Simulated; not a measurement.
# AlCu: vacancy-rich cells, part 3 of 4

The task, for AlCu: follow energy, volume and gap as vacancies are made.

DFT r2SCAN, scalar-relativistic, plane waves, PAW. The steps go on from the part before.

## 4. Changing settings: symmetry.detect false

The input, input.yaml:

```yaml
crystal:
  lattice:
    - [4.0651292216, 0.0068295885, 0.0031217172]
    - [2.0250487228, 5.9873545463, -0.0010668573]
    - [2.0338346536, 2.0893310144, 5.6261465854]
  atoms:
    - { symbol: Al, position: [0.5, 0.5, 0.5] }
    - { symbol: Al, position: [0.8446127599, 0.4610170016, 0.849955403] }
    - { symbol: Al, position: [0.1553872401, 0.5389829984, 0.150044597] }
    - { symbol: Al, position: [0.6225598397, 0.9948402292, 0.7602712413] }
    - { symbol: Al, position: [0.3774401603, 0.0051597708, 0.2397287587] }
    - { symbol: Cu, position: [0.0, 0.0, 0.0] }
    - { symbol: Cu, position: [0.7414556203, 0.2405806064, 0.2756629651] }
    - { symbol: Cu, position: [0.2585443797, 0.7594193936, 0.7243370349] }
    - { symbol: Cu, position: [0.8911897912, 0.7722552496, 0.4456764439] }
    - { symbol: Cu, position: [0.1088102088, 0.2277447504, 0.5543235561] }
  symmetry: { detect: false }
basis:
  ecutwfc: 500
kpoints:
  mp_grid: { grid: [10, 6, 6] }
hamiltonian:
  xc: r2scan
scf:
  occupations: { method: gaussian, width: 0.1 }
output:
  forces: true
  eigenvalues: true
  stress: true
```

Started as:

```sh
$ dft run input.yaml --threads 4 --pin off --max-ram 9216MiB --backend cpu --events-out ev --progress --plain --runs-dir out
```

The program printed, cut to the lines that bear on the results:

```text
Warning: RAYON_NUM_THREADS=4 ignored (pool sized by the plan → 4); use --threads N
[...]
Pseudopotentials: kind: paw
Pseudopotential: Al, paw, valence charge 3, recommended cutoff 500 eV (meta_gga), Al.paw
Pseudopotential: Cu, paw, valence charge 19, recommended cutoff 500 eV (meta_gga), Cu.paw
Functional definition: r2SCAN
[...]
Crystal: 10 atoms, lattice volume = 136.843 Å³
[...]
  atom   5  Al    -0.00022711    -0.00019239     0.00102684
  atom   6  Cu     0.00000000     0.00000000     0.00000001
  atom   7  Cu     0.00636598    -0.00513546    -0.00306187
  atom   8  Cu    -0.00636597     0.00513601     0.00306160
[...]
--- Stress (GPa, compression-positive) ---
       -0.017073      -0.007822      -0.008527
       -0.007822      -0.006216       0.003168
       -0.008527       0.003168      -0.013115
  P = ⅓ Tr σ = -0.0121 GPa (-0.121 kbar)
--- Band table (eV; the first three rows and the last of 184) ---
[...]
```

Wall time 92 s (4 threads of Intel Xeon Platinum 8375C at 2.90GHz (Ice Lake), shared host); peak memory 1.8 GiB.

```tsv
run	ending	energy change	pressure (GPa)	gap (eV)	force (eV/Å)	cycles	time
step 3	converged	0	0.0	0.00	0.01	-	3 min
variant	converged	0.0 meV/atom	0.0	0.00	0.01	13	92 s
```

With the changed use of symmetry the energy agrees within 0.5 meV/atom.

## 5. Next cell: 1 of 10 Cu atoms taken out at random

From a supercell with 10 Cu sites, 1 are emptied at random; the cell stays neutral and all atoms are shaken by 0.02 Å.

The cell holds 10 Al, 9 Cu: a = 6.321 Å, b = 6.331 Å, c = 7.965 Å, α = 107.64°, β = 107.40°, γ = 102.04°.

## 6. Relaxing on a coarse mesh

A cheap relaxation: coarse mesh, no symmetry, loose thresholds.

The input, input.yaml:

```yaml
crystal:
  lattice:
    - [-2.0250487228, -5.9873545463, 0.0010668573]
    - [-2.031294568, 2.0825014259, 5.6230248682]
    - [-4.0739151524, 3.8911939435, -5.6303351598]
  atoms:
    - { symbol: Al, position: [0.5007114268, 0.4994734019, 0.9989523459] }
    - { symbol: Al, position: [0.9968275595, 0.0004688996, 0.4998739755] }
    - { symbol: Al, position: [0.1870574811, 0.5010711969, 0.6512558558] }
    - { symbol: Al, position: [0.687246102, 0.0030873366, 0.1516487208] }
    - { symbol: Al, position: [0.8085522055, 0.4961474296, 0.3466376981] }
    - { symbol: Al, position: [0.3049166873, 0.9965556347, 0.8425355851] }
    - { symbol: Al, position: [0.8139915651, 0.5748877128, 0.8118003917] }
    - { symbol: Al, position: [0.313993249, 0.0689906576, 0.3105776226] }
    - { symbol: Al, position: [0.1895528164, 0.4313250791, 0.1905014823] }
    - { symbol: Al, position: [0.6950921251, 0.9382665954, 0.6914662348] }
    - { symbol: Cu, position: [0.5008305517, 0.4979052843, 0.499056995] }
    - { symbol: Cu, position: [0.0040709325, 0.9944776238, 0.9983299457] }
    - { symbol: Cu, position: [0.7497987571, 0.2674868191, 0.9974521318] }
    - { symbol: Cu, position: [0.2563755513, 0.7671183446, 0.4921060119] }
    - { symbol: Cu, position: [0.2517230039, 0.7320209122, 0.007475085] }
    - { symbol: Cu, position: [0.7483035256, 0.2360249819, 0.5093229069] }
    - { symbol: Cu, position: [0.0565914025, 0.2807245783, 0.8291508187] }
    - { symbol: Cu, position: [0.5564133773, 0.7750160268, 0.3336033947] }
    - { symbol: Cu, position: [0.9423403659, 0.7220006195, 0.1707834315] }
  symmetry: { detect: false }
basis:
  ecutwfc: 500
kpoints:
  mp_grid: { grid: [2, 2, 2], shift: [0.5, 0.5, 0.5] }
hamiltonian:
  xc: r2scan
scf:
  occupations: { method: gaussian, width: 0.1 }
  lower_state_search: "off"
output:
  forces: true
  stress: true
  eigenvalues: true
relax:
  adjacent_minimum: "off"
  f_tol: 0.04
  max_steps: 50
  cell: { stress_tol: 0.3 }
```

Started as:

```sh
$ dft run input.yaml --threads 4 --pin off --max-ram 9216MiB --backend cpu --events-out ev --progress --plain --runs-dir out
```

The program printed, cut to the lines that bear on the results:

```text
Warning: RAYON_NUM_THREADS=4 ignored (pool sized by the plan → 4); use --threads N
[...]
Pseudopotentials: kind: paw
Pseudopotential: Al, paw, valence charge 3, recommended cutoff 500 eV (meta_gga), Al.paw
Pseudopotential: Cu, paw, valence charge 19, recommended cutoff 500 eV (meta_gga), Cu.paw
Functional definition: r2SCAN
[...]
Crystal: 19 atoms, lattice volume = 273.687 Å³
[...]
relax step   4: F+E_penalty+E_count = -65089.54474760 eV  Δ(F+E_penalty+E_count) = -2.186e-2 eV  max|allowed force component| = 4.381e-2 eV/Å  Δτ_max = 0.0367 Å  P = +0.076 GPa  Ω = 269.934 Å³  energy of the carried Pulay correction = +8.603e-4 eV  (9 SCF iters, dr2 threshold 1.90e-6 eV, accepted)
[...]
SCF iter   7: F=-65089.546913 eV  HF=-65089.546914 eV  |F-HF|=1.91e-7  |Δ(HF+E_count)|=   5.30e-7  Δρ=1.23e-5  dr2=3.43e-7  dr2_τ=2.61e-9  ethr=2.26e-10  ⟨swp⟩=5.8  Hψ=2232  notcnv=0
[...]
```

## 7. The output, continued: 1 of 10 Cu atoms taken out at random

The log, continued:

```text
relax step   5: F+E_penalty+E_count = -65089.54691336 eV  Δ(F+E_penalty+E_count) = -2.166e-3 eV  max|allowed force component| = 1.629e-2 eV/Å  Δτ_max = 0.0109 Å  P = +0.030 GPa  Ω = 270.108 Å³  energy of the carried Pulay correction = +8.202e-4 eV  (7 SCF iters, dr2 threshold 4.55e-7 eV, accepted)
Initial wavefunctions: pseudopotential atomic-orbital guess (no wavefunctions were taken with the density)
iter 1 solved again at ethr=4.70e-7 eV; its pass at ethr=3.10e-3 eV (dr2=9.44e-4 eV) is discarded
SCF iter   1: F=-65089.546384 eV  HF=-65089.546115 eV  |F-HF|=2.69e-4  |Δ(HF+E_count)|=         —  Δρ=1.15e-4  dr2=1.55e-6  dr2_τ=2.65e-6  ethr=4.70e-7  ⟨swp⟩=3.2  Hψ=3290  notcnv=0
eigensolver tolerance schedule: the retry pair's looser diagonalisation over-reported the residual by 608.17 of it (diagonalisation noise at 0.10 of the residual, at the tolerance the schedule requests for it); recorded, not acted on — ethr = c·dr2/N_el stays at c = 1.0e-1
preconditioner: auto → Resta (q_TF=auto, 2.597 Å⁻¹)  ε∞=11.8  [insulator: Δε(μ)=0.384 eV  Ē_g=7.802 eV  σ=0.100 eV  W_gap=0.99  n_scr=84 (ndim 8)  ℏωp=25.7 eV  f_vac=0.000  D(μ)=0.15/eV (n_scr^D=0)  ε∞_Penn≈11.8]
SCF iter   2: F=-65089.546426 eV  HF=-65089.546356 eV  |F-HF|=7.01e-5  |Δ(HF+E_count)|=   2.41e-4  Δρ=6.33e-5  dr2=1.35e-6  dr2_τ=1.61e-6  ethr=7.71e-10  ⟨swp⟩=2.0  Hψ=859  notcnv=0
SCF iter   3: F=-65089.546426 eV  HF=-65089.546416 eV  |F-HF|=9.95e-6  |Δ(HF+E_count)|=   5.97e-5  Δρ=3.31e-5  dr2=9.97e-7  dr2_τ=2.70e-7  ethr=6.74e-10  ⟨swp⟩=2.0  Hψ=886  notcnv=0
SCF iter   4: F=-65089.546427 eV  HF=-65089.546427 eV  |F-HF|=1.53e-8  |Δ(HF+E_count)|=   1.11e-5  Δρ=4.55e-6  dr2=3.31e-8  dr2_τ=1.01e-9  ethr=4.96e-10  ⟨swp⟩=2.0  Hψ=886  notcnv=0
SCF iter   5: F=-65089.546427 eV  HF=-65089.546427 eV  |F-HF|=6.00e-9  |Δ(HF+E_count)|=   2.43e-8  Δρ=2.35e-6  dr2=1.11e-8  dr2_τ=4.54e-10  ethr=1.65e-11  ⟨swp⟩=2.0  Hψ=882  notcnv=0
SCF iter   6: F=-65089.546427 eV  HF=-65089.546427 eV  |F-HF|=1.46e-9  |Δ(HF+E_count)|=   9.14e-9  Δρ=1.54e-6  dr2=4.27e-9  dr2_τ=1.70e-10  ethr=3.40e-12  ⟨swp⟩=6.0  Hψ=1823  notcnv=0
SCF 6 converged in 6 iterations: F = -65089.546427 eV  dr2 = 4.27e-9
relax step   6: F+E_penalty+E_count = -65089.54642703 eV  Δ(F+E_penalty+E_count) = +4.863e-4 eV  max|allowed force component| = 1.623e-2 eV/Å  Δτ_max = 0.0000 Å  P = +0.028 GPa  Ω = 270.108 Å³  stress off target by 1.02e-1 GPa  SCF on the basis re-selected at this cell (its energy is not comparable with the rows above)  (6 SCF iters)
basis re-selected at this cell: Δ(F+E_penalty+E_count) = +4.863e-4 eV, ΔP = -0.002 GPa vs the last step (what re-selecting the basis moved, of the pressure what is left beyond the Pulay correction that the steps carried, after the strain that the cell walked since its last selection, with what the two solves' SCF thresholds leave and, on support functions, any second-order correction that the steps lacked; it is no measure of the basis error at this ecutwfc). This SCF's stress stands 1.02e-1 GPa from its target on what of the cell is left free (relax.cell.stress_tol is 3.00e-1 GPa) and its largest allowed force component is 1.62e-2 eV/Å (relax.f_tol is 4.00e-2 eV/Å): within both
SCF converged after 6 iterations
Free energy (F): -65089.546427 eV
Harris-Foulkes:  -65089.546427 eV  (|F-HF|=1.46e-9)
Internal energy: -65089.545676 eV  (E = F + TS)
E sigma→0 (E₀):  -65089.546052 eV
Entropy (-TS):   -0.000751 eV (-0.040 meV/atom)
Fermi energy:    11.558630 eV
--- Per-component energies (eV) ---
  E_band       = -4330.606800
  E_kinetic    = 2932.666647
  E_local      = -52499.988501  (includes V_loc(G=0)·N_el)
  E_nonlocal   = 3609.931421
  E_hartree    = 23683.978796
  E_xc         = -1131.440419
  E_vxc        = -1453.175522  (∫ρ·V_xc dr)
  E_paw        = -19796.945947  (= ΣΔE_a)
  E_vpaw       = -4385.412675  (= ΣTr[D̂ρ^β])
  E_aug_tail   = 0.001312  (compensation charges beyond the density's cutoff)
  E_vtau       = 97.426362  (kinetic-family band-sum trace: ∫τ·v_τ [+ j·A + Jᵃ·Aᵃ] dr)
  E_ewald      = -21884.437932
  E_core_change = -3.311052  (= ΣΔE_core)
  E_smearing   = -0.000751  (= −TS)
  E_closure    = -0.000000  (closes the sum)
  Σ components = -65089.546427   (vs F -65089.546427, Δ=0.00e0)
--- Forces (eV/Å), atoms counted from 1 ---
  atom   1  Al     0.00362869    -0.01622810    -0.00440082
  atom   2  Al     0.00421699    -0.00132870     0.00396032
  atom   3  Al    -0.00307399    -0.00045205    -0.00701665
  atom   4  Al    -0.00743477     0.00426719     0.00524978
  atom   5  Al     0.01342282    -0.00100744    -0.00086628
  atom   6  Al    -0.01096815     0.00329727     0.00207690
  atom   7  Al    -0.00143690     0.01458896    -0.00928696
  atom   8  Al    -0.00180531    -0.00444525    -0.00923216
  atom   9  Al     0.00855914     0.00397927     0.00700960
  atom  10  Al     0.00330910     0.00083350     0.00189692
  atom  11  Cu    -0.00533955    -0.00284877     0.00166539
  atom  12  Cu     0.00146814    -0.00147611    -0.00373080
  atom  13  Cu    -0.01125716    -0.00735356    -0.00848824
  atom  14  Cu    -0.00366928    -0.00286789    -0.00040804
  atom  15  Cu     0.00591142    -0.00032543     0.00335317
  atom  16  Cu     0.00628664     0.01356953     0.01098844
  atom  17  Cu    -0.00567006    -0.00234641     0.00259716
  atom  18  Cu    -0.00476980     0.00094761     0.00301448
  atom  19  Cu     0.00860943    -0.00080065     0.00162155
  max |Σ_I F_I| component: 1.26e-5 eV/Å
--- Stress (GPa, compression-positive) ---
        0.000152       0.021884      -0.007285
        0.021884       0.032842       0.059374
       -0.007285       0.059374       0.050011
  P = ⅓ Tr σ = 0.0277 GPa (0.277 kbar)
--- Band table (eV) ---
  k-point 0: bands = ["-106.2114", "-106.1939", "-106.1530", "-106.1140", "-106.0841", "-106.0268", "-106.0173", "-105.9893", "-105.8848", "-62.0536", "-62.0304", "-62.0046", "-61.9892", "-61.9868", "-61.9758", "-61.9640", "-61.9618", "-61.9478", "-61.9386", "-61.9293", "-61.9174", "-61.9145", "-61.8744", "-61.8669", "-61.8568", "-61.8536", "-61.8456", "-61.8272", "-61.8211", "-61.8046", "-61.7977", "-61.7841", "-61.7595", "-61.7197", "-61.6884", "-61.6555", "1.3775", "1.6903", "2.3682", "2.6785", "4.7488", "4.9365", "5.0975", "5.3653", "5.4360", "5.6639", "5.7838", "5.8545", "6.1359", "6.2718", "6.3166", "6.4066", "6.5436", "6.5677", "6.5953", "6.6695", "6.7095", "6.7496", "6.8239", "6.8472", "6.8810", "6.9295", "7.0060", "7.0466", "7.1410", "7.2087", "7.2377", "7.2904", "7.3235", "7.3888", "7.4137", "7.4668", "7.5366", "7.5595", "7.5954", "7.6388", "7.6715", "7.7381", "7.7926", "7.8408", "7.8846", "7.9107", "7.9699", "8.0290", "8.0973", "8.1621", "8.2298", "8.3008", "8.3671", "8.5297", "8.6216", "8.7367", "8.9242", "9.1112", "9.2703", "9.4697", "9.5604", "9.7965", "9.9761", "11.0965", "11.3678", "11.8542", "12.0672", "13.4733", "13.8091", "14.0656", "14.2288", "14.5811", "14.8381", "14.9944", "15.2094", "15.2482", "15.4019", "15.6501", "15.7876", "15.9559", "16.1451", "17.0009", "17.2086", "17.3743", "17.5585"]
  k-point 1: bands = ["-106.2114", "-106.1939", "-106.1530", "-106.1140", "-106.0841", "-106.0268", "-106.0173", "-105.9893", "-105.8848", "-62.0536", "-62.0304", "-62.0046", "-61.9892", "-61.9868", "-61.9758", "-61.9640", "-61.9618", "-61.9478", "-61.9386", "-61.9293", "-61.9174", "-61.9145", "-61.8743", "-61.8669", "-61.8568", "-61.8536", "-61.8456", "-61.8272", "-61.8211", "-61.8046", "-61.7977", "-61.7841", "-61.7595", "-61.7197", "-61.6884", "-61.6555", "0.7844", "2.9539", "3.0617", "3.1499", "3.4370", "3.7401", "3.9454", "5.1466", "5.7394", "5.9298", "6.0475", "6.1188", "6.2188", "6.3214", "6.4315", "6.4451", "6.5619", "6.6087", "6.6712", "6.7145", "6.7467", "6.8065", "6.8323", "6.8635", "6.9281", "6.9592", "6.9909", "7.0704", "7.1027", "7.1439", "7.2127", "7.2499", "7.3116", "7.4334", "7.4605", "7.4772", "7.5172", "7.5360", "7.5701", "7.6092", "7.6540", "7.6966", "7.7626", "7.8393", "7.8907", "7.9077", "7.9384", "7.9942", "8.0574", "8.0997", "8.1437", "8.1732", "8.2157", "8.7624", "9.1951", "9.2733", "9.4091", "9.6306", "9.7238", "9.8593", "10.0258", "10.2867", "10.4894", "10.5344", "10.7184", "10.8365", "11.2030", "12.2258", "13.2058", "13.8129", "13.9636", "14.3353", "14.4869", "14.8115", "14.9972", "15.6040", "15.7611", "15.9088", "16.4052", "16.5615", "16.7828", "16.8682", "17.3339", "17.5501", "17.7237"]
  k-point 2: bands = ["-106.2114", "-106.1939", "-106.1530", "-106.1140", "-106.0841", "-106.0268", "-106.0173", "-105.9893", "-105.8848", "-62.0536", "-62.0304", "-62.0046", "-61.9892", "-61.9868", "-61.9758", "-61.9640", "-61.9618", "-61.9478", "-61.9386", "-61.9293", "-61.9174", "-61.9145", "-61.8744", "-61.8669", "-61.8568", "-61.8536", "-61.8456", "-61.8272", "-61.8211", "-61.8046", "-61.7977", "-61.7841", "-61.7595", "-61.7197", "-61.6884", "-61.6555", "0.7738", "2.2984", "3.0974", "3.2717", "3.9733", "4.3789", "4.7368", "4.9621", "5.3197", "5.5227", "5.7168", "5.8720", "5.9398", "6.2009", "6.3027", "6.3985", "6.5610", "6.6378", "6.6822", "6.7247", "6.7699", "6.8212", "6.8544", "6.8644", "6.9536", "7.0317", "7.0633", "7.1361", "7.1904", "7.2140", "7.2834", "7.3185", "7.3632", "7.3995", "7.4291", "7.4926", "7.5222", "7.5623", "7.6005", "7.6130", "7.6771", "7.7164", "7.7633", "7.8213", "7.8478", "7.8822", "7.9427", "7.9928", "8.0332", "8.0954", "8.1590", "8.1888", "8.2909", "8.3837", "8.5655", "8.6500", "8.9158", "9.1423", "9.3985", "9.6645", "9.8321", "10.5587", "10.9356", "11.7521", "11.9832", "12.3018", "12.5179", "13.2240", "13.4787", "13.7939", "13.9235", "13.9893", "14.3979", "14.4422", "14.6601", "14.9323", "15.1803", "15.4248", "15.7443", "16.0552", "16.0879", "16.6007", "16.9047", "17.1013", "17.3501"]
  k-point 3: bands = ["-106.2114", "-106.1939", "-106.1530", "-106.1140", "-106.0841", "-106.0268", "-106.0173", "-105.9893", "-105.8848", "-62.0536", "-62.0304", "-62.0046", "-61.9892", "-61.9868", "-61.9758", "-61.9640", "-61.9618", "-61.9478", "-61.9386", "-61.9293", "-61.9174", "-61.9145", "-61.8743", "-61.8669", "-61.8568", "-61.8536", "-61.8456", "-61.8272", "-61.8211", "-61.8046", "-61.7977", "-61.7841", "-61.7595", "-61.7197", "-61.6884", "-61.6555", "0.7781", "2.2735", "3.1186", "3.2871", "4.0298", "4.3725", "4.6687", "4.8176", "5.2378", "5.5041", "5.6271", "6.1544", "6.2100", "6.2441", "6.3377", "6.4135", "6.5169", "6.5633", "6.6049", "6.6904", "6.7770", "6.8297", "6.8792", "6.9394", "6.9872", "7.0417", "7.0713", "7.1501", "7.2184", "7.2439", "7.2709", "7.2907", "7.3385", "7.3963", "7.4121", "7.4888", "7.5093", "7.5481", "7.5984", "7.6212", "7.6545", "7.6905", "7.7551", "7.7972", "7.8282", "7.8487", "7.9328", "7.9973", "8.0683", "8.0932", "8.1445", "8.1863", "8.2658", "8.3397", "8.4289", "8.6136", "8.8972", "9.1675", "9.4603", "9.7003", "9.8812", "10.5310", "10.9740", "11.7990", "11.8538", "12.3351", "12.3869", "13.1572", "13.4966", "13.6921", "14.0394", "14.1316", "14.3302", "14.4440", "14.7718", "14.9042", "15.1667", "15.7104", "15.8881", "16.1303", "16.3949", "16.6108", "16.7299", "17.0092", "17.1549"]
--- Relaxed structure (5 steps of the walk, 5 accepted, 1 SCFs on fresh bases) ---
  F+E_penalty+E_count = -65089.54642703 eV   max|allowed force component| = 1.623e-2 eV/Å   (the final SCF, on the basis selected at the relaxed cell)
  cell:  # Å, volume = 270.1075 Å³
    - [-2.027737779967548, -5.862906927024746, 0.03409288638174169]
    - [-2.0447415806268148, 2.0118184517542756, 5.5254600765218225]
    - [-4.207480116782185, 3.8847189429558875, -5.617666228496009]
  atoms:
    - { symbol: Al, position: [0.4959258246370065, 0.49660422167837354, 0.9982564428305497] }
    - { symbol: Al, position: [1.004258470448528, 0.0014955577607741466, 0.5036898679102896] }
    - { symbol: Al, position: [0.20256375345519573, 0.4973984569712857, 0.654656788341811] }
    - { symbol: Al, position: [0.6850469567039523, 0.0034367027155959157, 0.15106186231824736] }
    - { symbol: Al, position: [0.8153270233181239, 0.49809862594964505, 0.34973634985571733] }
    - { symbol: Al, position: [0.3184423208878011, 1.0075718539912057, 0.8361439847180688] }
    - { symbol: Al, position: [0.7974584308540751, 0.5608309807630403, 0.808608164448361] }
    - { symbol: Al, position: [0.31257610481503983, 0.07191059465237859, 0.3204979315229277] }
    - { symbol: Al, position: [0.1897352845159326, 0.4283145462625776, 0.19238614302836138] }
    - { symbol: Al, position: [0.6786768108044463, 0.935780107423353, 0.6915790488844176] }
    - { symbol: Cu, position: [0.5026847426379463, 0.49834676646837717, 0.500519905829213] }
    - { symbol: Cu, position: [0.001532429650611039, 0.998557698572393, 0.9977602851722047] }
    - { symbol: Cu, position: [0.7545261893890937, 0.2674155354930792, 0.9905738955761229] }
    - { symbol: Cu, position: [0.25094039543797775, 0.7622390030077257, 0.48880350030397857] }
    - { symbol: Cu, position: [0.24810643326569126, 0.7403242530412861, 0.0066374349836664515] }
    - { symbol: Cu, position: [0.7487427985686992, 0.2342741742630638, 0.5119135494390458] }
    - { symbol: Cu, position: [0.055810026029286024, 0.27730241282967155, 0.829041557123185] }
    - { symbol: Cu, position: [0.5611438274150576, 0.7779595127752973, 0.3308622669109563] }
    - { symbol: Cu, position: [0.940890862765533, 0.7251881300808751, 0.16980165460287455] }
```

It took 80 s on 4 threads of Intel Xeon Platinum 8375C at 2.90GHz (Ice Lake), shared host; peak memory 1.5 GiB.

The steps of the relaxation:

```tsv
step	energy from step 1 (eV/cell)	largest force component (eV/Å)	pressure (GPa)	volume (Å³)
1	0.0000	0.6543	-1.10	273.69
2	-0.3470	0.3517	0.06	270.13
3	-0.3906	0.1817	0.27	269.85
4	-0.4124	0.0438	0.08	269.93
5	-0.4146	0.0163	0.03	270.11
6	-0.4141	0.0162	0.03	270.11
```

Step 1 is the start. Step 6 repeats the geometry before on a plane-wave basis chosen anew for that cell, so the energy can jump there without any move; the table keeps such jumps.

| input's cell | before | after | change |
| --- | --- | --- | --- |
| a (Å) | 6.321 | 6.204 | -1.8 % |
| b (Å) | 6.331 | 6.226 | -1.7 % |
| c (Å) | 7.965 | 8.022 | +0.7 % |
| α (°) | 107.64 | 107.02 | -0.62° |
| β (°) | 107.40 | 106.86 | -0.54° |
| γ (°) | 102.04 | 101.14 | -0.91° |
| volume (Å³/atom) | 14.40 | 14.22 | -1.3 % |

The atom that moved most is Al6, by 0.13 Å, apart from the change of the cell.

[end of part 3 of 4]
